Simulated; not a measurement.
# RbYSc: from a guess to a relaxed structure

Where does this trial cell of RbYSc go when cell and atoms are let free?

Computed with an electronic-structure code (DFT PBE, scalar-relativistic, plane waves, PAW, unless a step's input says otherwise).

## (1) The structure to begin with

It takes space group P-6m2 (No. 187, hexagonal). Conventional cell: a = 4.759 Å, b = 4.759 Å, c = 4.747 Å, α = 90.00°, β = 90.00°, γ = 120.00°. Around Rb (site symmetry -6m2) lie 6 Y at 3.63 Å and 6 Sc at 3.63 Å. Around Y (site symmetry -6m2) lie 3 Sc at 2.75 Å. Sc (site symmetry -6m2) has 3 Y at 2.75 Å as nearest neighbours.

As a file:

```xyz
3
Lattice="4.7593 0.0000 0.0000 -2.3796 4.1216 0.0000 0.0000 0.0000 4.7473" Properties=species:S:1:pos:R:3 pbc="T T T"
Rb    0.0000    0.0000    0.0000
Y     2.3796    1.3739    2.3736
Sc    0.0000    2.7478    2.3736
```

Recipe of the guess: species swapped into a database cell of YZnSi (P-6m2, No. 187), with Rb on the Y sites, Sc on the Zn sites and Y on the Si sites. Its size is a rough estimate.

## (2) The guess as it stands, on a coarse mesh

The input, input.yaml:

```yaml
crystal:
  lattice:
    - [4.75926854, 0.0, 0.0]
    - [-2.37963427, 4.12164746, 0.0]
    - [0.0, 0.0, 4.74726314]
  atoms:
    - { symbol: Rb, position: [0.0, 0.0, 0.0] }
    - { symbol: "Y", position: [0.66666667, 0.33333333, 0.5] }
    - { symbol: Sc, position: [0.33333333, 0.66666667, 0.5] }
basis:
  ecutwfc: 420
kpoints:
  mp_grid: { grid: [6, 6, 4] }
hamiltonian:
  xc: pbe
scf:
  occupations: { method: gaussian, width: 0.1 }
  lower_state_search: "off"
output:
  forces: true
  stress: true
  eigenvalues: true
```

Run with:

```console
dft run input.yaml --threads 1 --pin off --max-ram 2560MiB --backend cpu --events-out ev --progress --plain --runs-dir out
```

Standard output, cut to the lines that bear on the results:

```text
[...]
SCF converged after 6 iterations
Free energy (F): -9246.882417 eV
[...]
E sigma→0 (E₀):  -9246.859984 eV
Entropy (-TS):   -0.044866 eV (-14.955 meV/atom)
Fermi energy:    8.463914 eV
[...]
--- Forces (eV/Å), atoms counted from 1 ---
  atom   1  Rb    -0.00000000     0.00000000     0.00000000
  atom   2  Y      0.00000000    -0.00000000     0.00000000
  atom   3  Sc    -0.00000000     0.00000000     0.00000000
[...]
--- Stress (GPa, compression-positive) ---
       14.096128       0.000000       0.000000
        0.000000      14.096128       0.000000
        0.000000       0.000000       3.693675
  P = ⅓ Tr σ = 10.6286 GPa (106.286 kbar)
--- Band table (eV; the first three rows and the last of 21) ---
  k-point 0: bands = ["-40.9448", "-34.1615", "-19.7201", "-19.7201", "-19.6652", "-18.6569", "-14.2553", "-14.2553", "-14.2508", "-2.8636", "-2.8445", "-2.8445", "4.6706", "7.3786", "9.0922", "9.0922", "9.2657", "9.2657", "9.8863", "9.8863"]
[...]
```

Wall time 3.6 s (1 thread of Arm Neoverse V1, shared host); peak memory 0.33 GiB.

Read-out: pressure 10.6 GPa, largest force 0.00 eV/Å, gap on this mesh none (metal). A guess like this is first relaxed loosely on the coarse mesh.

## (3) Coarse relaxation

Edit input.yaml of step 2 so:

```diff
@@ -22 +22,6 @@
   eigenvalues: true
+relax:
+  adjacent_minimum: "off"
+  f_tol: 0.04
+  max_steps: 70
+  cell: { stress_tol: 0.4 }
```

Run with:

```console
dft run input.yaml --threads 1 --pin off --max-ram 2560MiB --backend cpu --events-out ev --progress --plain --runs-dir out
```

Standard output:

```text
Warning: RAYON_NUM_THREADS=1 ignored (pool sized by the plan → 1); use --threads N
Engine: dft, aarch64-unknown-linux-gnu
Pseudopotentials: kind: paw
Pseudopotential: Rb, paw, valence charge 9, recommended cutoff 420 eV (normal), Rb.paw
Pseudopotential: Y, paw, valence charge 11, recommended cutoff 420 eV (normal), Y.paw
Pseudopotential: Sc, paw, valence charge 11, recommended cutoff 420 eV (normal), Sc.paw
Functional definition: PBE
  parameter kappa = 0.804
  parameter beta = 0.06672455060314922
  exchange = pbe_x(kappa = kappa, mu = beta*pi^2/3)
  correlation = pbe_c(beta = beta)
Crystal: 3 atoms, lattice volume = 93.122 Å³
Basis set: ecut = 420 eV, 1797 PW (Γ), exchange–correlation on 64×64×64 points (8 copies of the dense FFT grid, shifted against one another)
Bands: 20, of which v1, the nominal top of the filled ones, is band 16 counted from 1 (15 counted from 0)
Symmetry: 12 space group operations
Space group: P-6m2 (ITA 187), of the structure as read, at distance tolerance 4.5e-5 Å
k-points: 21 of 144 (time reversal used)
Non-local potential: Rb, projectors of the file, l = 0: 3, l = 1: 2, l = 2: 2
Non-local potential: Y, projectors of the file, l = 0: 3, l = 1: 2, l = 2: 2, l = 3: 1
Non-local potential: Sc, projectors of the file, l = 0: 3, l = 1: 2, l = 2: 3, l = 3: 1
PAW form: soft (Blöchl's): semilocal exchange-correlation on the pseudo side does not see the compensation charge
PAW one-centre angular grid: Rb, 110 points (default); XC on 64 Gauss nodes
PAW one-centre angular grid: Y, 590 points (default); XC on 64 Gauss nodes
PAW one-centre angular grid: Sc, 590 points (default); XC on 64 Gauss nodes
Initial density: superposition of atomic densities (neutral atoms: chi_scale 0, normalization atom), corrected by the library's trained network
Initial wavefunctions: pseudopotential atomic-orbital guess
Functional: x = pbe(κ = 0.804, μ = 0.2195149727645171), c = pbe(β = 0.06672455060314922)
SCF iter   1: F=—  HF=-9246.884408 eV  |F-HF|=—  |Δ(HF+E_count)|=         —  Δρ=3.43e-3  dr2=1.98e-2  ethr=1.77e-3  ⟨swp⟩=5.1  Hψ=2030  notcnv=0
preconditioner: auto → Kerker (q_TF=auto, 2.271 Å⁻¹)  [metal: Δε(μ)=0.026 eV  Ē_g=6.493 eV  σ=0.100 eV  W_gap=0.14  n_scr=20 (ndim 8)  ℏωp=13.9 eV  f_vac=0.000  D(μ)=9.07/eV (n_scr^D=108)]
SCF iter   2: F=—  HF=-9246.882178 eV  |F-HF|=—  |Δ(HF+E_count)|=   2.23e-3  Δρ=1.76e-3  dr2=1.81e-3  ethr=6.40e-5  ⟨swp⟩=1.4  Hψ=607  notcnv=0  defer=2
SCF iter   3: F=—  HF=-9246.882273 eV  |F-HF|=—  |Δ(HF+E_count)|=   9.53e-5  Δρ=9.05e-4  dr2=8.07e-4  ethr=5.84e-6  ⟨swp⟩=2.0  Hψ=705  notcnv=0  defer=2
SCF iter   4: F=—  HF=-9246.882414 eV  |F-HF|=—  |Δ(HF+E_count)|=   1.41e-4  Δρ=1.82e-4  dr2=3.68e-5  ethr=2.60e-6  ⟨swp⟩=2.0  Hψ=488  notcnv=0  defer=2
SCF iter   5: F=—  HF=-9246.882417 eV  |F-HF|=—  |Δ(HF+E_count)|=   2.88e-6  Δρ=3.24e-5  dr2=9.74e-7  ethr=1.19e-7  ⟨swp⟩=2.3  Hψ=586  notcnv=0  defer=2
SCF iter   6: F=-9246.882417 eV  HF=-9246.882417 eV  |F-HF|=1.59e-8  |Δ(HF+E_count)|=   4.31e-7  Δρ=8.56e-6  dr2=8.68e-8  ethr=3.23e-10  ⟨swp⟩=6.5  Hψ=2081  notcnv=0
SCF 1 converged in 6 iterations: F = -9246.882417 eV  dr2 = 8.68e-8
relax step   1: F+E_penalty+E_count = -9246.88241718 eV  Δ(F+E_penalty+E_count) = +0.000e0 eV  max|allowed force component| = 1.604e-16 eV/Å  Δτ_max = 0.0000 Å  P = +10.629 GPa  Ω = 93.122 Å³  (6 SCF iters, dr2 threshold 1.00e-7 eV, accepted)
Crystal: 3 atoms, lattice volume = 103.210 Å³
Basis set: ecut = 420 eV, 2037 PW (Γ), exchange–correlation on 64×64×64 points (8 copies of the dense FFT grid, shifted against one another)
Initial density: handed on by an earlier stage of this run
Initial wavefunctions: those handed on with the density
iter 1 solved again at ethr=4.95e-4 eV; its pass at ethr=3.10e-3 eV (dr2=1.54e-1 eV) is discarded
SCF iter   1: F=—  HF=-9247.601844 eV  |F-HF|=—  |Δ(HF+E_count)|=         —  Δρ=6.82e-3  dr2=1.53e-1  ethr=4.95e-4  ⟨swp⟩=1.0  Hψ=2536  notcnv=0
preconditioner: auto → Kerker (q_TF=auto, 2.233 Å⁻¹)  [metal: Δε(μ)=0.009 eV  Ē_g=6.594 eV  σ=0.100 eV  W_gap=0.05  n_scr=20 (ndim 8)  ℏωp=13.2 eV  f_vac=0.000  D(μ)=9.84/eV (n_scr^D=132)]
SCF iter   2: F=—  HF=-9247.580770 eV  |F-HF|=—  |Δ(HF+E_count)|=   2.11e-2  Δρ=3.23e-3  dr2=3.10e-2  ethr=4.95e-4  ⟨swp⟩=2.0  Hψ=567  notcnv=0
SCF iter   3: F=—  HF=-9247.574712 eV  |F-HF|=—  |Δ(HF+E_count)|=   6.06e-3  Δρ=1.73e-3  dr2=1.14e-2  ethr=1.00e-4  ⟨swp⟩=2.0  Hψ=563  notcnv=0
SCF iter   4: F=—  HF=-9247.572083 eV  |F-HF|=—  |Δ(HF+E_count)|=   2.63e-3  Δρ=7.06e-4  dr2=6.66e-4  ethr=3.66e-5  ⟨swp⟩=2.0  Hψ=493  notcnv=0
SCF iter   5: F=—  HF=-9247.572047 eV  |F-HF|=—  |Δ(HF+E_count)|=   3.55e-5  Δρ=1.40e-4  dr2=2.11e-5  ethr=2.15e-6  ⟨swp⟩=2.6  Hψ=653  notcnv=0
SCF iter   6: F=—  HF=-9247.572072 eV  |F-HF|=—  |Δ(HF+E_count)|=   2.42e-5  Δρ=3.67e-5  dr2=2.17e-6  ethr=6.80e-8  ⟨swp⟩=2.5  Hψ=573  notcnv=0
SCF iter   7: F=-9247.572072 eV  HF=-9247.572072 eV  |F-HF|=3.79e-8  |Δ(HF+E_count)|=   3.09e-7  Δρ=1.06e-5  dr2=1.85e-7  ethr=9.68e-10  ⟨swp⟩=6.9  Hψ=1873  notcnv=0
SCF 2 converged in 7 iterations: F = -9247.572072 eV  dr2 = 1.85e-7
relax step   2: F+E_penalty+E_count = -9247.57207187 eV  Δ(F+E_penalty+E_count) = -6.897e-1 eV  max|allowed force component| = 1.234e-16 eV/Å  Δτ_max = 0.0000 Å  P = +6.576 GPa  Ω = 103.210 Å³  energy of the carried Pulay correction = -5.212e-4 eV  (7 SCF iters, dr2 threshold 3.00e-7 eV, accepted)
Crystal: 3 atoms, lattice volume = 112.092 Å³
Basis set: ecut = 420 eV, 2145 PW (Γ), exchange–correlation on 64×64×64 points (8 copies of the dense FFT grid, shifted against one another)
iter 1 solved again at ethr=2.43e-4 eV; its pass at ethr=3.10e-3 eV (dr2=7.53e-2 eV) is discarded
SCF iter   1: F=—  HF=-9248.065672 eV  |F-HF|=—  |Δ(HF+E_count)|=         —  Δρ=4.65e-3  dr2=7.51e-2  ethr=2.43e-4  ⟨swp⟩=1.0  Hψ=2667  notcnv=0
preconditioner: auto → Kerker (q_TF=auto, 2.202 Å⁻¹)  [metal: Δε(μ)=0.027 eV  Ē_g=6.534 eV  σ=0.100 eV  W_gap=0.15  n_scr=20 (ndim 8)  ℏωp=12.6 eV  f_vac=0.000  D(μ)=10.35/eV (n_scr^D=132)]
SCF iter   2: F=—  HF=-9248.056145 eV  |F-HF|=—  |Δ(HF+E_count)|=   9.53e-3  Δρ=2.28e-3  dr2=1.48e-2  ethr=2.42e-4  ⟨swp⟩=2.0  Hψ=563  notcnv=0
SCF iter   3: F=—  HF=-9248.053655 eV  |F-HF|=—  |Δ(HF+E_count)|=   2.49e-3  Δρ=1.27e-3  dr2=5.85e-3  ethr=4.77e-5  ⟨swp⟩=2.0  Hψ=474  notcnv=0
SCF iter   4: F=—  HF=-9248.052425 eV  |F-HF|=—  |Δ(HF+E_count)|=   1.23e-3  Δρ=5.14e-4  dr2=4.22e-4  ethr=1.89e-5  ⟨swp⟩=2.0  Hψ=488  notcnv=0
SCF iter   5: F=—  HF=-9248.052385 eV  |F-HF|=—  |Δ(HF+E_count)|=   4.05e-5  Δρ=1.16e-4  dr2=2.01e-5  ethr=1.36e-6  ⟨swp⟩=2.3  Hψ=587  notcnv=0
SCF iter   6: F=—  HF=-9248.052412 eV  |F-HF|=—  |Δ(HF+E_count)|=   2.74e-5  Δρ=2.48e-5  dr2=1.08e-6  ethr=6.49e-8  ⟨swp⟩=2.0  Hψ=518  notcnv=0
SCF iter   7: F=-9248.052412 eV  HF=-9248.052412 eV  |F-HF|=1.62e-8  |Δ(HF+E_count)|=   2.72e-7  Δρ=6.66e-6  dr2=6.88e-8  ethr=9.68e-10  ⟨swp⟩=5.6  Hψ=1791  notcnv=0
SCF 3 converged in 7 iterations: F = -9248.052412 eV  dr2 = 6.88e-8
relax step   3: F+E_penalty+E_count = -9248.05241227 eV  Δ(F+E_penalty+E_count) = -4.803e-1 eV  max|allowed force component| = 1.203e-16 eV/Å  Δτ_max = 0.0000 Å  P = +3.913 GPa  Ω = 112.092 Å³  energy of the carried Pulay correction = -8.973e-4 eV  (7 SCF iters, dr2 threshold 3.00e-7 eV, accepted)
[... from here on, the SCF cycles and remarks between the steps are left out ...]
relax step   4: F+E_penalty+E_count = -9248.39613519 eV  Δ(F+E_penalty+E_count) = -3.437e-1 eV  max|allowed force component| = 2.930e-17 eV/Å  Δτ_max = 0.0000 Å  P = +1.844 GPa  Ω = 119.805 Å³  energy of the carried Pulay correction = -1.167e-3 eV  (7 SCF iters, dr2 threshold 3.00e-7 eV, accepted)
relax step   5: F+E_penalty+E_count = -9248.64897043 eV  Δ(F+E_penalty+E_count) = -2.528e-1 eV  max|allowed force component| = 1.079e-17 eV/Å  Δτ_max = 0.0000 Å  P = +0.167 GPa  Ω = 124.339 Å³  energy of the carried Pulay correction = -1.278e-3 eV  (7 SCF iters, dr2 threshold 3.00e-7 eV, accepted)
relax step   6: F+E_penalty+E_count = -9248.82532939 eV  Δ(F+E_penalty+E_count) = -1.764e-1 eV  max|allowed force component| = 1.224e-17 eV/Å  Δτ_max = 0.0000 Å  P = -0.474 GPa  Ω = 122.851 Å³  energy of the carried Pulay correction = -1.179e-3 eV  (7 SCF iters, dr2 threshold 3.00e-7 eV, accepted)
relax step   7: F+E_penalty+E_count = -9249.00387162 eV  Δ(F+E_penalty+E_count) = -1.785e-1 eV  max|allowed force component| = 1.002e-17 eV/Å  Δτ_max = 0.0000 Å  P = -0.792 GPa  Ω = 119.734 Å³  energy of the carried Pulay correction = -1.021e-3 eV  (7 SCF iters, dr2 threshold 3.00e-7 eV, accepted)
relax step   8: F+E_penalty+E_count = -9249.16534729 eV  Δ(F+E_penalty+E_count) = -1.615e-1 eV  max|allowed force component| = 9.252e-18 eV/Å  Δτ_max = 0.0000 Å  P = -0.593 GPa  Ω = 114.582 Å³  energy of the carried Pulay correction = -7.827e-4 eV  (7 SCF iters, dr2 threshold 3.00e-7 eV, accepted)
relax step   9: F+E_penalty+E_count = -9249.28825580 eV  Δ(F+E_penalty+E_count) = -1.229e-1 eV  max|allowed force component| = 4.819e-17 eV/Å  Δτ_max = 0.0000 Å  P = +0.027 GPa  Ω = 109.103 Å³  energy of the carried Pulay correction = -5.154e-4 eV  (7 SCF iters, dr2 threshold 3.00e-7 eV, accepted)
relax step  10: F+E_penalty+E_count = -9249.29643925 eV  Δ(F+E_penalty+E_count) = -8.183e-3 eV  max|allowed force component| = 5.435e-17 eV/Å  Δτ_max = 0.0000 Å  P = +0.693 GPa  Ω = 104.883 Å³  energy of the carried Pulay correction = -2.846e-4 eV  (7 SCF iters, dr2 threshold 3.00e-7 eV, accepted)
relax step  11: F+E_penalty+E_count = -9249.31501255 eV  Δ(F+E_penalty+E_count) = -1.857e-2 eV  max|allowed force component| = 6.168e-18 eV/Å  Δτ_max = 0.0000 Å  P = +0.002 GPa  Ω = 107.949 Å³  energy of the carried Pulay correction = -4.395e-4 eV  (7 SCF iters, dr2 threshold 3.00e-7 eV, accepted)
relax step  12: F+E_penalty+E_count = -9249.39239392 eV  Δ(F+E_penalty+E_count) = -7.738e-2 eV  max|allowed force component| = 6.216e-18 eV/Å  Δτ_max = 0.0000 Å  P = +0.983 GPa  Ω = 107.949 Å³  stress off target by 1.43e0 GPa  SCF on the basis re-selected at this cell (its energy is not comparable with the rows above)  (7 SCF iters)
relax step  13: F+E_penalty+E_count = -9249.41455570 eV  Δ(F+E_penalty+E_count) = -2.216e-2 eV  max|allowed force component| = 5.696e-17 eV/Å  Δτ_max = 0.0000 Å  P = -0.144 GPa  Ω = 113.665 Å³  energy of the carried Pulay correction = -2.686e-4 eV  (7 SCF iters, dr2 threshold 3.00e-7 eV, accepted)
iter 1 solved again at ethr=2.89e-8 eV; its pass at ethr=3.10e-3 eV (dr2=8.94e-6 eV) is discarded
SCF iter   1: F=—  HF=-9249.414846 eV  |F-HF|=—  |Δ(HF+E_count)|=         —  Δρ=4.27e-5  dr2=2.72e-7  ethr=2.89e-8  ⟨swp⟩=4.1  Hψ=3397  notcnv=0
preconditioner: auto → Kerker (q_TF=auto, 2.197 Å⁻¹)  [metal: Δε(μ)=0.027 eV  Ē_g=6.500 eV  σ=0.100 eV  W_gap=0.15  n_scr=14 (ndim 8)  ℏωp=12.3 eV  f_vac=0.000  D(μ)=8.99/eV (n_scr^D=100)]
SCF iter   2: F=—  HF=-9249.414818 eV  |F-HF|=—  |Δ(HF+E_count)|=   2.86e-5  Δρ=2.22e-5  dr2=8.53e-8  ethr=8.78e-10  ⟨swp⟩=2.0  Hψ=695  notcnv=0
SCF iter   3: F=—  HF=-9249.414818 eV  |F-HF|=—  |Δ(HF+E_count)|=   4.67e-7  Δρ=1.38e-6  dr2=3.63e-9  ethr=2.75e-10  ⟨swp⟩=2.0  Hψ=707  notcnv=0
iter 4 did not close the SCF: its close was put off for the readings that it lacked (scf_convergence_deferred on its scf_iter line)
SCF iter   4: F=-9249.414818 eV  HF=-9249.414818 eV  |F-HF|=4.18e-11  |Δ(HF+E_count)|=  2.96e-10  Δρ=5.98e-7  dr2=7.13e-10  ethr=1.17e-11  ⟨swp⟩=1.5  Hψ=434  notcnv=0
iter 5 did not close the SCF: its close was put off for the readings that it lacked (scf_convergence_deferred on its scf_iter line)
SCF iter   5: F=-9249.414818 eV  HF=-9249.414818 eV  |F-HF|=1.09e-11  |Δ(HF+E_count)|=  1.15e-10  Δρ=1.60e-7  dr2=5.30e-11  ethr=2.30e-12  ⟨swp⟩=2.0  Hψ=465  notcnv=0
SCF iter   6: F=-9249.414818 eV  HF=-9249.414818 eV  |F-HF|=1.82e-12  |Δ(HF+E_count)|=  9.09e-12  Δρ=3.75e-8  dr2=5.42e-12  ethr=1.00e-12  ⟨swp⟩=2.0  Hψ=1164  notcnv=0
SCF 14 converged in 6 iterations: F = -9249.414818 eV  dr2 = 5.42e-12
relax step  14: F+E_penalty+E_count = -9249.41481814 eV  Δ(F+E_penalty+E_count) = -2.624e-4 eV  max|allowed force component| = 6.312e-17 eV/Å  Δτ_max = 0.0000 Å  P = -0.144 GPa  Ω = 113.665 Å³  stress off target by 1.65e-1 GPa  SCF on the basis re-selected at this cell (its energy is not comparable with the rows above)  (6 SCF iters)
basis re-selected at this cell: Δ(F+E_penalty+E_count) = -2.624e-4 eV, ΔP = -0.001 GPa vs the last step (what re-selecting the basis moved, of the pressure what is left beyond the Pulay correction that the steps carried, after the strain that the cell walked since its last selection, with what the two solves' SCF thresholds leave and, on support functions, any second-order correction that the steps lacked; it is no measure of the basis error at this ecutwfc). This SCF's stress stands 1.65e-1 GPa from its target on what of the cell is left free (relax.cell.stress_tol is 4.00e-1 GPa) and its largest allowed force component is 6.31e-17 eV/Å (relax.f_tol is 4.00e-2 eV/Å): within both
SCF converged after 6 iterations
Free energy (F): -9249.414818 eV
Harris-Foulkes:  -9249.414818 eV  (|F-HF|=1.82e-12)
Internal energy: -9249.369857 eV  (E = F + TS)
E sigma→0 (E₀):  -9249.392338 eV
Entropy (-TS):   -0.044961 eV (-14.987 meV/atom)
Fermi energy:    6.660169 eV
--- Per-component energies (eV) ---
  E_band       = -428.198680
  E_kinetic    = 752.799594
  E_local      = -2224.765587  (includes V_loc(G=0)·N_el)
  E_nonlocal   = 307.997855
  E_hartree    = 701.249155
  E_xc         = -404.841231
  E_vxc        = -460.615050  (∫ρ·V_xc dr)
  E_paw        = -6398.789236  (= ΣΔE_a)
  E_vpaw       = -206.113800  (= ΣTr[D̂ρ^β])
  E_aug_tail   = 0.000012  (compensation charges beyond the density's cutoff)
  E_ewald      = -1983.020419
  E_smearing   = -0.044961  (= −TS)
  E_closure    = -0.000000  (closes the sum)
  Σ components = -9249.414818   (vs F -9249.414818, Δ=0.00e0)
--- Forces (eV/Å), atoms counted from 1 ---
  atom   1  Rb    -0.00000000     0.00000000     0.00000000
  atom   2  Y      0.00000000     0.00000000     0.00000000
  atom   3  Sc    -0.00000000    -0.00000000     0.00000000
  max |Σ_I F_I| component: 3.27e-17 eV/Å
--- Stress (GPa, compression-positive) ---
       -0.165258      -0.000000       0.000000
       -0.000000      -0.165258       0.000000
        0.000000       0.000000      -0.102204
  P = ⅓ Tr σ = -0.1442 GPa (-1.442 kbar)
--- Band table (eV; the first three rows and the last of 21) ---
  k-point 0: bands = ["-43.7641", "-36.6405", "-22.3769", "-22.3769", "-22.2460", "-21.1129", "-16.6274", "-16.6274", "-16.3280", "-5.2514", "-5.2514", "-4.6161", "2.7989", "6.1158", "6.4739", "6.5241", "6.5241", "7.0852", "7.0852", "8.5737"]
  k-point 1: bands = ["-43.7578", "-36.6183", "-22.3697", "-22.3697", "-22.3174", "-21.0270", "-16.5992", "-16.5992", "-16.5836", "-5.4329", "-5.1301", "-5.1301", "3.8262", "6.4232", "6.4232", "7.0571", "7.0824", "7.0824", "7.7443", "7.9857"]
  k-point 2: bands = ["-43.7516", "-36.5959", "-22.3878", "-22.3625", "-22.3625", "-20.9384", "-16.8277", "-16.5707", "-16.5707", "-6.1328", "-5.0030", "-5.0030", "5.7767", "6.1576", "6.1576", "6.5014", "7.0958", "7.0958", "7.7163", "7.7163"]
  k-point 20: bands = ["-43.7516", "-36.5959", "-22.3876", "-22.3626", "-22.3623", "-20.9383", "-16.8284", "-16.5715", "-16.5708", "-6.1261", "-5.0102", "-5.0062", "5.8106", "6.3926", "6.4361", "6.4977", "6.6812", "7.2124", "7.8058", "8.0790"]
--- Relaxed structure (12 steps of the walk, 12 accepted, 2 SCFs on fresh bases) ---
  F+E_penalty+E_count = -9249.41481814 eV   max|allowed force component| = 6.312e-17 eV/Å   (the final SCF, on the basis selected at the relaxed cell)
  cell:  # Å, volume = 113.6652 Å³
    - [6.243502934386347, 5.9318568361518436e-33, 0.0]
    - [-3.1217514671931736, 5.407032149781264, 0.0]
    - [0.0, 0.0, 3.3669791439719634]
  atoms:
    - { symbol: Rb, position: [1.7197570761964227e-34, -1.113015651255814e-34, 0.0] }
    - { symbol: Y, position: [0.6666666666666666, 0.3333333333333333, 0.5] }
    - { symbol: Sc, position: [0.3333333333333333, 0.6666666666666666, 0.5] }
```

It took 68 s on 1 thread of Arm Neoverse V1, shared host; peak memory 0.37 GiB.

Relaxation path:

```
step  energy from step 1 (eV/cell)  largest force component (eV/Å)  pressure (GPa)  volume (Å³)
   1                        0.0000                          0.0000           10.63        93.12
   2                       -0.6897                          0.0000            6.58       103.21
   3                       -1.1700                          0.0000            3.91       112.09
   4                       -1.5137                          0.0000            1.84       119.80
   5                       -1.7666                          0.0000            0.17       124.34
   6                       -1.9429                          0.0000           -0.47       122.85
   7                       -2.1215                          0.0000           -0.79       119.73
   8                       -2.2829                          0.0000           -0.59       114.58
   9                       -2.4058                          0.0000            0.03       109.10
  10                       -2.4140                          0.0000            0.69       104.88
  11                       -2.4326                          0.0000            0.00       107.95
  12                       -2.5100                          0.0000            0.98       107.95
  13                       -2.5321                          0.0000           -0.14       113.67
  14                       -2.5324                          0.0000           -0.14       113.67
```

Step 1 is the start. Steps 12, 14 each repeat the geometry before them on a plane-wave basis chosen anew, so the energy can jump there without any move.

|  | before | after | change |
| --- | --- | --- | --- |
| a (Å) | 4.759 | 6.244 | +31.2 % |
| b (Å) | 4.759 | 6.244 | +31.2 % |
| c (Å) | 4.747 | 3.367 | -29.1 % |
| volume (Å³/atom) | 31.04 | 37.89 | +22.1 % |
| shortest distance (Å) | 2.748 | 3.367 | +22.5 % |
| space group (0.01 Å) | P-6m2 | P-6m2 | same |

The run keeps the 12 symmetry operations of the start, so it could not have lowered the symmetry.

[end of part 1 of 2]
